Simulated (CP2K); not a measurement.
Runs of CP2K 2026.2 on HfB. The structure is cubic, space group Fm-3m (No. 225). The conventional cell has a = 4.620 Å, b = 4.620 Å, c = 4.620 Å, α = 90.00°, β = 90.00°, γ = 90.00°. Hf (site symmetry m-3m) has 6 B at 2.31 Å as nearest neighbours. B (site symmetry m-3m) is surrounded by 6 Hf at 2.31 Å. 

| task | level | potentials or basis | cell | smearing | EPS_DEFAULT | NGRIDS | CUTOFF of the grids | points a segment of the path (NPOINTS) | bands added on the path | gap on the mesh (eV) | pressure (GPa) |
| --- | --- | --- | --- | --- | --- | --- | --- | --- | --- | --- | --- |
| band structure | LDA | GTH_POTENTIALS Hf GTH-PADE-q12, B GTH-PADE-q3; TZVP-MOLOPT-PBE-GTH basis | as given | fermi-dirac 0.01 eV | 1.0E-9 | 4 | 450 Ry | 6 | 4 | none | -54.1 |
| band structure | PBEsol | POTENTIAL_UZH Hf GTH-PBE-q12, B GTH-PBE-q3; TZVP-MOLOPT-PBE-GTH basis | as given | fermi-dirac 0.0259 eV | 1.0E-9 | 5 | 450 Ry | 8 | 4 | none | (a) |
| band structure | PBE | POTENTIAL_UZH Hf GTH-PBE-q12, B GTH-PBE-q3; TZVP-MOLOPT-PBE-GTH basis | as given | fermi-dirac 0.05 eV | 1.0E-9 | 5 | 450 Ry | 6 | 6 | none | 29.3 |
| single point | PBEsol | POTENTIAL_UZH Hf GTH-PBE-q12, B GTH-PBE-q3; TZVP-MOLOPT-PBE-GTH basis | as given | fermi-dirac 0.05 eV | 1.0E-10 | 4 | 450 Ry | - | - | none | 24.9 |
| band structure | r2SCAN | POTENTIAL_UZH Hf GTH-SCAN-q12, B GTH-SCAN-q3; TZVP-MOLOPT-SCAN-GTH basis | as given | fermi-dirac 0.1 eV | 1.0E-9 | 5 | 675 Ry | 6 | 2 | none | 25.0 |
| single point | PBEsol | POTENTIAL_UZH Hf GTH-PBE-q12, B GTH-PBE-q3; TZVP-MOLOPT-PBE-GTH basis | atoms moved at random, drawn with an rms of 0.05 Å | fermi-dirac 0.05 eV | 1.0E-10 | 5 | 450 Ry | - | - | none | 25.6 |

Alike in all rows: no spin polarisation; k mesh 10 × 10 × 10.

Fill in the values left out.

(a) 24.7.

Caveats: the basis of atomic orbitals isn't converged, which shifts pressures, moduli and gaps; spin-orbit coupling is left out, which moves the levels of the heavy elements (some runs); so large a pressure means that the cell lies far from this level's equilibrium, or that cutoff or potentials fall short (some runs); the potentials were made for another functional, which shifts forces and pressure (some runs); the pressure on the cell as given is tens of GPa (some runs); the run breaks the cell's symmetry a little (some runs).

A k mesh can miss the band edges, and the runs leave out spin-orbit coupling on Hf.

A gap of «none» marks a metal or a gap under the smearing width.

Wall-clock times with 2 atoms in the input: PBE band structure, 75 s; PBEsol band structure, 78 s; LDA band structure, 78 s; PBEsol single point (2 runs), 90 s to 2.3 min each; r2SCAN band structure, 2.3 min. They ran on one thread of Arm Neoverse V2. Launch command of the longest: `OMP_NUM_THREADS=1 cp2k.psmp -i hfb_scf.inp -o hfb_scf.out`. The times give a sense of scale, and aren't a controlled comparison. The hosts were shared with other jobs, which can slow a run.
